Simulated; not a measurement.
# RhC: a trial structure relaxed

The task: take a trial cell of RhC to zero force and stress.

Method: DFT PBE, scalar-relativistic, plane waves, PAW.

### 1 Starting point

The structure is cubic, space group Pm-3m (No. 221). Conventional cell: a = 3.018 Å, b = 3.018 Å, c = 3.018 Å, α = 90.00°, β = 90.00°, γ = 90.00°. Around Rh (site symmetry m-3m) lie 8 C at 2.61 Å. C (site symmetry m-3m) has 8 Rh at 2.61 Å as nearest neighbours.

As a file:

```xyz
2
Lattice="3.0180 0.0000 0.0000 0.0000 3.0180 0.0000 0.0000 0.0000 3.0180" Properties=species:S:1:pos:R:3 pbc="T T T"
Rh    0.0000    0.0000    0.0000
C     1.5090    1.5090    1.5090
```

The cell is invented: species swapped into a database cell of DyPd (Pm-3m, No. 221), with Rh on the Dy sites and C on the Pd sites. Lengths come from tabulated atomic sizes and are only a guess.

### 2 The guess as it stands, on a coarse mesh

Input file input.yaml:

```yaml
crystal:
  lattice:
    - [3.01800622, 0.0, 0.0]
    - [0.0, 3.01800622, 0.0]
    - [0.0, 0.0, 3.01800622]
  atoms:
    - { symbol: Rh, position: [0.0, 0.0, 0.0] }
    - { symbol: C, position: [0.5, 0.5, 0.5] }
basis:
  ecutwfc: 420
kpoints:
  mp_grid: { grid: [6, 6, 6] }
hamiltonian:
  xc: pbe
scf:
  occupations: { method: gaussian, width: 0.1 }
  lower_state_search: "off"
output:
  forces: true
  stress: true
  eigenvalues: true
```

On the command line:

```sh
$ dft run input.yaml --threads 1 --pin off --max-ram 2048MiB --backend cpu --events-out ev --progress --plain --runs-dir out
```

Output, cut to the lines that bear on the results:

```text
[...]
SCF converged after 6 iterations
Free energy (F): -6649.557866 eV
[...]
E sigma→0 (E₀):  -6649.550340 eV
Entropy (-TS):   -0.015052 eV (-7.526 meV/atom)
Fermi energy:    12.639017 eV
[...]
--- Forces (eV/Å), atoms counted from 1 ---
  atom   1  Rh    -0.00000000    -0.00000000     0.00000000
  atom   2  C      0.00000000    -0.00000000     0.00000000
[...]
--- Stress (GPa, compression-positive) ---
      -42.205574       0.000000       0.000000
       -0.000000     -42.205574       0.000000
        0.000000      -0.000000     -42.205574
  P = ⅓ Tr σ = -42.2056 GPa (-422.056 kbar)
--- Band table (eV; the first three rows and the last of 20) ---
  k-point 0: bands = ["-65.8409", "-33.6462", "-33.6462", "-33.6462", "0.9168", "9.2261", "9.2261", "11.8560", "11.8560", "11.8560", "13.2115", "13.2115", "13.2115", "16.7854", "26.6417"]
[...]
```

It took 1.3 s on 1 thread of Arm Neoverse V1, shared host; peak memory 0.26 GiB.

From the probe: pressure -42.2 GPa, largest force 0.00 eV/Å, gap on this mesh none (metal). A cheap, loose relaxation comes first.

### 3 Coarse relaxation

Changes to input.yaml since step 2:

```diff
@@ -21 +21,6 @@
   eigenvalues: true
+relax:
+  adjacent_minimum: "off"
+  f_tol: 0.04
+  max_steps: 70
+  cell: { stress_tol: 0.4 }
```

On the command line:

```sh
$ dft run input.yaml --threads 1 --pin off --max-ram 2048MiB --backend cpu --events-out ev --progress --plain --runs-dir out
```

Output:

```text
Warning: RAYON_NUM_THREADS=1 ignored (pool sized by the plan → 1); use --threads N
Engine: dft, aarch64-unknown-linux-gnu
Pseudopotentials: kind: paw
Pseudopotential: Rh, paw, valence charge 17, recommended cutoff 420 eV (normal), Rh.paw
Pseudopotential: C, paw, valence charge 4, recommended cutoff 420 eV (normal), C.paw
Functional definition: PBE
  parameter kappa = 0.804
  parameter beta = 0.06672455060314922
  exchange = pbe_x(kappa = kappa, mu = beta*pi^2/3)
  correlation = pbe_c(beta = beta)
Crystal: 2 atoms, lattice volume = 27.489 Å³
Basis set: ecut = 420 eV, 515 PW (Γ), exchange–correlation on 48×48×48 points (8 copies of the dense FFT grid, shifted against one another)
Bands: 15, of which v1, the nominal top of the filled ones, is band 11 counted from 1 (10 counted from 0)
Symmetry: 48 space group operations
Space group: Pm-3m (ITA 221), of the structure as read, at distance tolerance 3.0e-5 Å
k-points: 20 of 216
Non-local potential: Rh, projectors of the file, l = 0: 3, l = 1: 2, l = 2: 2, l = 3: 1
Non-local potential: C, projectors of the file, l = 0: 2, l = 1: 2, l = 2: 1
PAW form: soft (Blöchl's): semilocal exchange-correlation on the pseudo side does not see the compensation charge
PAW one-centre angular grid: Rh, 590 points (default); XC on 64 Gauss nodes
PAW one-centre angular grid: C, 110 points (default); XC on 64 Gauss nodes
Initial density: superposition of atomic densities (neutral atoms: chi_scale 0, normalization atom), corrected by the library's trained network
Initial wavefunctions: pseudopotential atomic-orbital guess
Functional: x = pbe(κ = 0.804, μ = 0.2195149727645171), c = pbe(β = 0.06672455060314922)
SCF iter   1: F=—  HF=-6649.564292 eV  |F-HF|=—  |Δ(HF+E_count)|=         —  Δρ=1.12e-2  dr2=5.95e-2  ethr=1.77e-3  ⟨swp⟩=4.7  Hψ=1348  notcnv=0
preconditioner: auto → none  [insulator: Δε(μ)=0.154 eV  Ē_g=8.103 eV  σ=0.100 eV  W_gap=0.61  n_scr=6 (ndim 8)  ℏωp=25.5 eV  f_vac=0.000  D(μ)=2.81/eV (n_scr^D=32)  ε∞_Penn≈10.9]
SCF iter   2: F=—  HF=-6649.558757 eV  |F-HF|=—  |Δ(HF+E_count)|=   5.53e-3  Δρ=4.24e-3  dr2=8.79e-3  ethr=2.83e-4  ⟨swp⟩=1.0  Hψ=460  notcnv=0
SCF iter   3: F=—  HF=-6649.557857 eV  |F-HF|=—  |Δ(HF+E_count)|=   9.00e-4  Δρ=6.80e-4  dr2=1.68e-4  ethr=4.19e-5  ⟨swp⟩=1.0  Hψ=297  notcnv=0
SCF iter   4: F=—  HF=-6649.557869 eV  |F-HF|=—  |Δ(HF+E_count)|=   1.22e-5  Δρ=1.27e-4  dr2=1.07e-6  ethr=8.01e-7  ⟨swp⟩=1.6  Hψ=339  notcnv=0
SCF iter   5: F=—  HF=-6649.557866 eV  |F-HF|=—  |Δ(HF+E_count)|=   3.51e-6  Δρ=1.48e-5  dr2=6.51e-8  ethr=5.09e-9  ⟨swp⟩=2.0  Hψ=503  notcnv=0
SCF iter   6: F=-6649.557866 eV  HF=-6649.557866 eV  |F-HF|=4.25e-10  |Δ(HF+E_count)|=   2.93e-9  Δρ=1.64e-6  dr2=6.92e-10  ethr=3.10e-10  ⟨swp⟩=3.0  Hψ=941  notcnv=0
SCF 1 converged in 6 iterations: F = -6649.557866 eV  dr2 = 6.92e-10
relax step   1: F+E_penalty+E_count = -6649.55786592 eV  Δ(F+E_penalty+E_count) = +0.000e0 eV  max|allowed force component| = 1.249e-30 eV/Å  Δτ_max = 0.0000 Å  P = -42.206 GPa  Ω = 27.489 Å³  (6 SCF iters, dr2 threshold 1.00e-7 eV, accepted)
Crystal: 2 atoms, lattice volume = 23.662 Å³
Basis set: ecut = 420 eV, 461 PW (Γ), exchange–correlation on 48×48×48 points (8 copies of the dense FFT grid, shifted against one another)
Initial density: handed on by an earlier stage of this run
Initial wavefunctions: those handed on with the density
SCF iter   1: F=—  HF=-6650.587110 eV  |F-HF|=—  |Δ(HF+E_count)|=         —  Δρ=4.48e-2  dr2=7.61e-1  ethr=3.10e-3  ⟨swp⟩=4.6  Hψ=1397  notcnv=0
preconditioner: auto → none  [metal: Δε(μ)=0.057 eV  Ē_g=9.304 eV  σ=0.100 eV  W_gap=0.31  n_scr=6 (ndim 8)  ℏωp=27.5 eV  f_vac=0.000  D(μ)=1.55/eV (n_scr^D=18)]
SCF iter   2: F=—  HF=-6650.517880 eV  |F-HF|=—  |Δ(HF+E_count)|=   6.92e-2  Δρ=1.78e-2  dr2=1.25e-1  ethr=3.10e-3  ⟨swp⟩=1.3  Hψ=467  notcnv=0
SCF iter   3: F=—  HF=-6650.502831 eV  |F-HF|=—  |Δ(HF+E_count)|=   1.50e-2  Δρ=4.75e-3  dr2=8.28e-3  ethr=5.93e-4  ⟨swp⟩=1.9  Hψ=325  notcnv=0  defer=3
SCF iter   4: F=—  HF=-6650.501902 eV  |F-HF|=—  |Δ(HF+E_count)|=   9.29e-4  Δρ=8.75e-4  dr2=2.23e-4  ethr=3.94e-5  ⟨swp⟩=1.0  Hψ=296  notcnv=0  defer=3
SCF iter   5: F=—  HF=-6650.501917 eV  |F-HF|=—  |Δ(HF+E_count)|=   1.51e-5  Δρ=2.84e-4  dr2=3.04e-5  ethr=1.06e-6  ⟨swp⟩=1.6  Hψ=330  notcnv=0  defer=3
SCF iter   6: F=—  HF=-6650.501914 eV  |F-HF|=—  |Δ(HF+E_count)|=   2.96e-6  Δρ=1.01e-4  dr2=3.78e-6  ethr=1.45e-7  ⟨swp⟩=1.0  Hψ=296  notcnv=0  defer=3
SCF iter   7: F=-6650.501913 eV  HF=-6650.501913 eV  |F-HF|=6.66e-8  |Δ(HF+E_count)|=   5.24e-7  Δρ=1.44e-5  dr2=7.54e-8  ethr=9.52e-10  ⟨swp⟩=3.8  Hψ=1076  notcnv=0
SCF 2 converged in 7 iterations: F = -6650.501913 eV  dr2 = 7.54e-8
relax step   2: F+E_penalty+E_count = -6650.50191323 eV  Δ(F+E_penalty+E_count) = -9.440e-1 eV  max|allowed force component| = 4.766e-31 eV/Å  Δτ_max = 0.0000 Å  P = -34.207 GPa  Ω = 23.662 Å³  energy of the carried Pulay correction = +5.192e-3 eV  (7 SCF iters, dr2 threshold 2.00e-7 eV, accepted)
Crystal: 2 atoms, lattice volume = 20.207 Å³
Basis set: ecut = 420 eV, 389 PW (Γ), exchange–correlation on 48×48×48 points (8 copies of the dense FFT grid, shifted against one another)
SCF iter   1: F=—  HF=-6651.148465 eV  |F-HF|=—  |Δ(HF+E_count)|=         —  Δρ=5.44e-2  dr2=8.97e-1  ethr=3.10e-3  ⟨swp⟩=4.2  Hψ=1444  notcnv=0
preconditioner: auto → none  [insulator: Δε(μ)=0.205 eV  Ē_g=10.797 eV  σ=0.100 eV  W_gap=0.71  n_scr=6 (ndim 8)  ℏωp=29.8 eV  f_vac=0.000  D(μ)=0.63/eV (n_scr^D=6)  ε∞_Penn≈8.6]
SCF iter   2: F=—  HF=-6651.034447 eV  |F-HF|=—  |Δ(HF+E_count)|=   1.14e-1  Δρ=1.83e-2  dr2=1.04e-1  ethr=3.10e-3  ⟨swp⟩=2.0  Hψ=516  notcnv=0  defer=1
SCF iter   3: F=—  HF=-6651.018670 eV  |F-HF|=—  |Δ(HF+E_count)|=   1.58e-2  Δρ=2.12e-3  dr2=1.09e-3  ethr=4.96e-4  ⟨swp⟩=1.9  Hψ=356  notcnv=0  defer=7
SCF iter   4: F=—  HF=-6651.018654 eV  |F-HF|=—  |Δ(HF+E_count)|=   1.60e-5  Δρ=6.06e-4  dr2=1.82e-5  ethr=5.17e-6  ⟨swp⟩=1.3  Hψ=299  notcnv=0  defer=7
SCF iter   5: F=—  HF=-6651.018682 eV  |F-HF|=—  |Δ(HF+E_count)|=   2.84e-5  Δρ=1.82e-4  dr2=7.48e-6  ethr=8.69e-8  ⟨swp⟩=2.3  Hψ=455  notcnv=0  defer=7
SCF iter   6: F=—  HF=-6651.018681 eV  |F-HF|=—  |Δ(HF+E_count)|=   8.46e-7  Δρ=5.03e-5  dr2=4.92e-7  ethr=3.56e-8  ⟨swp⟩=1.0  Hψ=293  notcnv=0  defer=7
SCF iter   7: F=-6651.018681 eV  HF=-6651.018681 eV  |F-HF|=2.04e-8  |Δ(HF+E_count)|=   6.36e-8  Δρ=1.06e-5  dr2=2.37e-8  ethr=9.52e-10  ⟨swp⟩=4.7  Hψ=950  notcnv=0
SCF 3 converged in 7 iterations: F = -6651.018681 eV  dr2 = 2.37e-8
relax step   3: F+E_penalty+E_count = -6651.01868102 eV  Δ(F+E_penalty+E_count) = -5.168e-1 eV  max|allowed force component| = 5.588e-31 eV/Å  Δτ_max = 0.0000 Å  P = -9.082 GPa  Ω = 20.207 Å³  energy of the carried Pulay correction = +1.060e-2 eV  (7 SCF iters, dr2 threshold 2.00e-7 eV, accepted)
Crystal: 2 atoms, lattice volume = 19.196 Å³
iter 1 solved again at ethr=6.12e-4 eV; its pass at ethr=3.10e-3 eV (dr2=1.28e-1 eV) is discarded
SCF iter   1: F=—  HF=-6651.053972 eV  |F-HF|=—  |Δ(HF+E_count)|=         —  Δρ=2.09e-2  dr2=1.23e-1  ethr=6.12e-4  ⟨swp⟩=1.0  Hψ=1876  notcnv=0
preconditioner: auto → none  [metal: Δε(μ)=0.060 eV  Ē_g=11.400 eV  σ=0.100 eV  W_gap=0.32  n_scr=6 (ndim 8)  ℏωp=30.6 eV  f_vac=0.000  D(μ)=1.16/eV (n_scr^D=6)]
SCF iter   2: F=—  HF=-6651.039273 eV  |F-HF|=—  |Δ(HF+E_count)|=   1.47e-2  Δρ=8.97e-3  dr2=2.31e-2  ethr=5.86e-4  ⟨swp⟩=1.6  Hψ=318  notcnv=0
SCF iter   3: F=—  HF=-6651.035549 eV  |F-HF|=—  |Δ(HF+E_count)|=   3.72e-3  Δρ=1.55e-3  dr2=5.84e-4  ethr=1.10e-4  ⟨swp⟩=1.1  Hψ=303  notcnv=0
SCF iter   4: F=—  HF=-6651.035480 eV  |F-HF|=—  |Δ(HF+E_count)|=   6.84e-5  Δρ=2.45e-4  dr2=2.52e-6  ethr=2.78e-6  ⟨swp⟩=1.6  Hψ=358  notcnv=0
SCF iter   5: F=—  HF=-6651.035476 eV  |F-HF|=—  |Δ(HF+E_count)|=   3.99e-6  Δρ=3.88e-5  dr2=2.96e-7  ethr=1.20e-8  ⟨swp⟩=2.1  Hψ=446  notcnv=0
SCF iter   6: F=-6651.035476 eV  HF=-6651.035476 eV  |F-HF|=1.61e-9  |Δ(HF+E_count)|=   3.36e-8  Δρ=5.85e-6  dr2=2.85e-9  ethr=9.52e-10  ⟨swp⟩=4.8  Hψ=1269  notcnv=0
SCF 4 converged in 6 iterations: F = -6651.035476 eV  dr2 = 2.85e-9
relax step   4: F+E_penalty+E_count = -6651.03547627 eV  Δ(F+E_penalty+E_count) = -1.680e-2 eV  max|allowed force component| = 1.709e-30 eV/Å  Δτ_max = 0.0000 Å  P = +5.024 GPa  Ω = 19.196 Å³  energy of the carried Pulay correction = +1.233e-2 eV  (6 SCF iters, dr2 threshold 2.00e-7 eV, accepted)
Crystal: 2 atoms, lattice volume = 19.522 Å³
iter 1 solved again at ethr=8.18e-5 eV; its pass at ethr=3.10e-3 eV (dr2=1.72e-2 eV) is discarded
SCF iter   1: F=—  HF=-6651.042283 eV  |F-HF|=—  |Δ(HF+E_count)|=         —  Δρ=7.85e-3  dr2=1.76e-2  ethr=8.18e-5  ⟨swp⟩=1.0  Hψ=1832  notcnv=0
preconditioner: auto → none  [insulator: Δε(μ)=0.137 eV  Ē_g=11.239 eV  σ=0.100 eV  W_gap=0.63  n_scr=6 (ndim 8)  ℏωp=30.3 eV  f_vac=0.000  D(μ)=1.46/eV (n_scr^D=18)  ε∞_Penn≈8.3]
SCF iter   2: F=—  HF=-6651.040421 eV  |F-HF|=—  |Δ(HF+E_count)|=   1.86e-3  Δρ=3.33e-3  dr2=3.27e-3  ethr=8.18e-5  ⟨swp⟩=1.0  Hψ=300  notcnv=0
SCF iter   3: F=—  HF=-6651.039946 eV  |F-HF|=—  |Δ(HF+E_count)|=   4.75e-4  Δρ=7.21e-4  dr2=1.35e-4  ethr=1.56e-5  ⟨swp⟩=1.1  Hψ=301  notcnv=0
SCF iter   4: F=—  HF=-6651.039933 eV  |F-HF|=—  |Δ(HF+E_count)|=   1.31e-5  Δρ=1.04e-4  dr2=7.07e-7  ethr=6.42e-7  ⟨swp⟩=1.2  Hψ=304  notcnv=0
iter 5 did not close the SCF: its close was put off for the readings that it lacked (scf_convergence_deferred on its scf_iter line)
SCF iter   5: F=-6651.039934 eV  HF=-6651.039934 eV  |F-HF|=1.66e-8  |Δ(HF+E_count)|=   6.55e-7  Δρ=1.03e-5  dr2=2.14e-8  ethr=3.37e-9  ⟨swp⟩=2.1  Hψ=416  notcnv=0
SCF iter   6: F=-6651.039934 eV  HF=-6651.039934 eV  |F-HF|=1.30e-10  |Δ(HF+E_count)|=  9.80e-10  Δρ=1.08e-6  dr2=1.95e-10  ethr=1.02e-10  ⟨swp⟩=2.2  Hψ=887  notcnv=0
SCF 5 converged in 6 iterations: F = -6651.039934 eV  dr2 = 1.95e-10
relax step   5: F+E_penalty+E_count = -6651.03993362 eV  Δ(F+E_penalty+E_count) = -4.457e-3 eV  max|allowed force component| = 2.564e-30 eV/Å  Δτ_max = 0.0000 Å  P = -0.008 GPa  Ω = 19.522 Å³  energy of the carried Pulay correction = +1.176e-2 eV  (6 SCF iters, dr2 threshold 2.00e-7 eV, accepted)
Basis set: ecut = 420 eV, 389 PW (Γ), exchange–correlation on 36×36×36 points (8 copies of the dense FFT grid, shifted against one another)
Initial wavefunctions: pseudopotential atomic-orbital guess (no wavefunctions were taken with the density)
iter 1 solved again at ethr=1.06e-7 eV; its pass at ethr=3.10e-3 eV (dr2=2.22e-5 eV) is discarded
SCF iter   1: F=—  HF=-6651.035456 eV  |F-HF|=—  |Δ(HF+E_count)|=         —  Δρ=8.71e-4  dr2=2.35e-5  ethr=1.06e-7  ⟨swp⟩=3.0  Hψ=2197  notcnv=0
preconditioner: auto → none  [metal: Δε(μ)=0.092 eV  Ē_g=11.227 eV  σ=0.100 eV  W_gap=0.42  n_scr=6 (ndim 8)  ℏωp=30.3 eV  f_vac=0.000  D(μ)=1.33/eV (n_scr^D=18)]
SCF iter   2: F=—  HF=-6651.035415 eV  |F-HF|=—  |Δ(HF+E_count)|=   4.09e-5  Δρ=4.04e-4  dr2=3.77e-6  ethr=1.06e-7  ⟨swp⟩=2.0  Hψ=506  notcnv=0
SCF iter   3: F=—  HF=-6651.035422 eV  |F-HF|=—  |Δ(HF+E_count)|=   7.14e-6  Δρ=6.72e-5  dr2=1.67e-7  ethr=1.79e-8  ⟨swp⟩=2.5  Hψ=489  notcnv=0
SCF iter   4: F=—  HF=-6651.035421 eV  |F-HF|=—  |Δ(HF+E_count)|=   4.78e-7  Δρ=1.15e-5  dr2=5.57e-9  ethr=7.95e-10  ⟨swp⟩=2.5  Hψ=507  notcnv=0
iter 5 did not close the SCF: its close was put off for the readings that it lacked (scf_convergence_deferred on its scf_iter line)
SCF iter   5: F=-6651.035422 eV  HF=-6651.035422 eV  |F-HF|=1.51e-10  |Δ(HF+E_count)|=   7.87e-9  Δρ=1.01e-6  dr2=1.94e-10  ethr=2.65e-11  ⟨swp⟩=2.5  Hψ=497  notcnv=0
SCF iter   6: F=-6651.035422 eV  HF=-6651.035422 eV  |F-HF|=1.82e-12  |Δ(HF+E_count)|=  1.82e-12  Δρ=1.17e-7  dr2=1.96e-12  ethr=1.00e-12  ⟨swp⟩=2.0  Hψ=886  notcnv=0
SCF 6 converged in 6 iterations: F = -6651.035422 eV  dr2 = 1.96e-12
relax step   6: F+E_penalty+E_count = -6651.03542150 eV  Δ(F+E_penalty+E_count) = +4.512e-3 eV  max|allowed force component| = 6.048e-30 eV/Å  Δτ_max = 0.0000 Å  P = -0.248 GPa  Ω = 19.522 Å³  stress off target by 2.48e-1 GPa  SCF on the basis re-selected at this cell (its energy is not comparable with the rows above)  (6 SCF iters)
basis re-selected at this cell: Δ(F+E_penalty+E_count) = +4.512e-3 eV, ΔP = -0.240 GPa vs the last step (what re-selecting the basis moved, of the pressure what is left beyond the Pulay correction that the steps carried, after the strain that the cell walked since its last selection, with what the two solves' SCF thresholds leave and, on support functions, any second-order correction that the steps lacked; it is no measure of the basis error at this ecutwfc). The dense FFT grid was sized anew with the basis: this SCF ran on 18×18×18 points, the steps before it on 24×24×24, so part of this shift can come from that change (see relax.cell in the input reference). This SCF's stress stands 2.48e-1 GPa from its target on what of the cell is left free (relax.cell.stress_tol is 4.00e-1 GPa) and its largest allowed force component is 6.05e-30 eV/Å (relax.f_tol is 4.00e-2 eV/Å): within both
SCF converged after 6 iterations
Free energy (F): -6651.035422 eV
Harris-Foulkes:  -6651.035422 eV  (|F-HF|=1.82e-12)
Internal energy: -6651.028803 eV  (E = F + TS)
E sigma→0 (E₀):  -6651.032112 eV
Entropy (-TS):   -0.006619 eV (-3.309 meV/atom)
Fermi energy:    20.348054 eV
--- Per-component energies (eV) ---
  E_band       = -83.035484
  E_kinetic    = 656.615658
  E_local      = -1751.768256  (includes V_loc(G=0)·N_el)
  E_nonlocal   = 382.033724
  E_hartree    = 621.710594
  E_xc         = -269.118737
  E_vxc        = -337.124457  (∫ρ·V_xc dr)
  E_paw        = -3684.958204  (= ΣΔE_a)
  E_vpaw       = -276.214055  (= ΣTr[D̂ρ^β])
  E_aug_tail   = 0.000775  (compensation charges beyond the density's cutoff)
  E_ewald      = -2605.544357
  E_smearing   = -0.006619  (= −TS)
  E_closure    = 0.000000  (closes the sum)
  Σ components = -6651.035422   (vs F -6651.035422, Δ=0.00e0)
--- Forces (eV/Å), atoms counted from 1 ---
  atom   1  Rh    -0.00000000    -0.00000000    -0.00000000
  atom   2  C      0.00000000    -0.00000000     0.00000000
  max |Σ_I F_I| component: 7.76e-30 eV/Å
--- Stress (GPa, compression-positive) ---
       -0.248016      -0.000000       0.000000
       -0.000000      -0.248016      -0.000000
        0.000000      -0.000000      -0.248016
  P = ⅓ Tr σ = -0.2480 GPa (-2.480 kbar)
--- Band table (eV; the first three rows and the last of 20) ---
  k-point 0: bands = ["-59.2524", "-26.9473", "-26.9473", "-26.9473", "5.6198", "14.4886", "14.4886", "19.0562", "19.0562", "19.0562", "20.5260", "20.5260", "20.5260", "28.2159", "36.4532"]
  k-point 1: bands = ["-59.2428", "-27.0508", "-26.9381", "-26.9381", "6.1506", "14.4951", "14.6433", "17.7239", "17.7239", "19.1104", "19.6519", "22.0502", "22.0502", "29.1385", "34.9724"]
  k-point 2: bands = ["-59.2236", "-27.2540", "-26.9197", "-26.9197", "7.5640", "13.1853", "14.9734", "16.4183", "16.4183", "19.2208", "19.9010", "23.8737", "23.8737", "30.3429", "32.7956"]
  k-point 19: bands = ["-59.1398", "-27.2507", "-27.2507", "-27.2507", "12.2212", "12.2212", "12.2212", "12.6059", "20.5725", "20.5725", "24.6515", "24.6515", "24.6515", "27.3192", "27.3192"]
--- Relaxed structure (5 steps of the walk, 5 accepted, 1 SCFs on fresh bases) ---
  F+E_penalty+E_count = -6651.03542150 eV   max|allowed force component| = 6.048e-30 eV/Å   (the final SCF, on the basis selected at the relaxed cell)
  cell:  # Å, volume = 19.5224 Å³
    - [2.6926381878553145, -1.7172875337452852e-33, -2.2469182684517744e-34]
    - [3.3703774026776623e-34, 2.6926381878553145, 1.5407439555097887e-33]
    - [-2.2469182684517744e-34, 1.5407439555097887e-33, 2.6926381878553145]
  atoms:
    - { symbol: Rh, position: [5.4840710234116954e-36, -4.486967200973422e-36, -6.64735881625944e-37] }
    - { symbol: C, position: [0.49999999999999994, 0.49999999999999994, 0.49999999999999994] }
```

Wall time 4.6 s (1 thread of Arm Neoverse V1, shared host); peak memory 0.27 GiB.

Relaxation path:

| step | energy from step 1 (eV/cell) | largest force component (eV/Å) | pressure (GPa) | volume (Å³) |
| --- | --- | --- | --- | --- |
| 1 | 0.0000 | 0.0000 | -42.21 | 27.49 |
| 2 | -0.9440 | 0.0000 | -34.21 | 23.66 |
| 3 | -1.4608 | 0.0000 | -9.08 | 20.21 |
| 4 | -1.4776 | 0.0000 | 5.02 | 19.20 |
| 5 | -1.4821 | 0.0000 | -0.01 | 19.52 |
| 6 | -1.4776 | 0.0000 | -0.25 | 19.52 |

Step 1 is the start. Step 6 repeats the geometry before it on a plane-wave basis chosen anew for that cell, so its energy need not be comparable with the rows above.

|  | before | after | change |
| --- | --- | --- | --- |
| a (Å) | 3.018 | 2.693 | -10.8 % |
| b (Å) | 3.018 | 2.693 | -10.8 % |
| c (Å) | 3.018 | 2.693 | -10.8 % |
| volume (Å³/atom) | 13.74 | 9.76 | -29.0 % |
| shortest distance (Å) | 2.614 | 2.332 | -10.8 % |
| space group (0.01 Å) | Pm-3m | Pm-3m | same |

The run keeps the 48 symmetry operations of the start, so it could not have lowered the symmetry.

### 4 Spin check on a coarse mesh

Input file input.yaml:

```yaml
crystal:
  lattice:
    - [2.6926381879, 0.0, 0.0]
    - [0.0, 2.6926381879, 0.0]
    - [0.0, 0.0, 2.6926381879]
  atoms:
    - { symbol: Rh, position: [0.0, 0.0, 0.0], spin: 1.0 }
    - { symbol: C, position: [0.5, 0.5, 0.5] }
basis:
  ecutwfc: 420
kpoints:
  mp_grid: { grid: [6, 6, 6] }
hamiltonian:
  xc: pbe
scf:
  occupations: { method: gaussian, width: 0.1 }
  lower_state_search: "off"
output:
  forces: true
  stress: true
  eigenvalues: true
  populations: true
magnetization:
  spin_polarized: true
```

On the command line:

```sh
$ dft run input.yaml --threads 1 --pin off --max-ram 2048MiB --backend cpu --events-out ev --progress --plain --runs-dir out
```

Output, cut to the lines that bear on the results:

```text
[...]
SCF converged after 17 iterations
Magnetization: -0.0000 μB (10.5000 up, 10.5000 down)
Absolute magnetization: 0.0000 μB (∫|ρ↑−ρ↓|, with the PAW one-centre terms)
Spin contamination: 0.0000 ħ² per cell (⟨S²⟩ above its minimum at these occupations)
Per-site moments (μB) at R_I (Å): [(-7.239810424889489e-7, 0.9619058929926174), (-2.1002975764947524e-7, 0.9619058929926174)]
Free energy (F): -6651.035422 eV
[...]
E sigma→0 (E₀):  -6651.032112 eV
Entropy (-TS):   -0.006619 eV (-3.309 meV/atom)
Fermi energy:    20.348055 eV
[...]
--- Forces (eV/Å), atoms counted from 1 ---
  atom   1  Rh     0.00000000    -0.00000000    -0.00000000
  atom   2  C      0.00000000    -0.00000000    -0.00000000
[...]
--- Stress (GPa, compression-positive) ---
       -0.248082       0.000000       0.000000
       -0.000000      -0.248082       0.000000
       -0.000000      -0.000000      -0.248082
  P = ⅓ Tr σ = -0.2481 GPa (-2.481 kbar)
--- Band table (eV; the first three rows and the last of 40) ---
  k-point 0 ↑: bands = ["-59.2524", "-26.9473", "-26.9473", "-26.9473", "5.6198", "14.4886", "14.4886", "19.0562", "19.0562", "19.0562", "20.5260", "20.5260", "20.5260", "28.2159", "36.4532"]
[...]
--- Löwdin populations: 2 sites ---
  site symbol       q [e]    m [muB]
     0     Rh     16.3237    -0.0000
     1      C      4.5985    -0.0000
  spilling = 0.003707 (of n_electrons = 21.000000)
```

It took 2.5 s on 1 thread of Arm Neoverse V1, shared host; peak memory 0.25 GiB.

By site:

| atom | Löwdin electrons |
| --- | --- |
| Rh1 | 16.32 |
| C2 | 4.60 |

The same cell is solved with trial moments on Rh. The largest site moment that stays is 0.00 μB and the cell's total 0.00 μB. The workflow keeps spin only above 0.25 μB on a site, so the next run goes without spin.

[end of part 1 of 2]
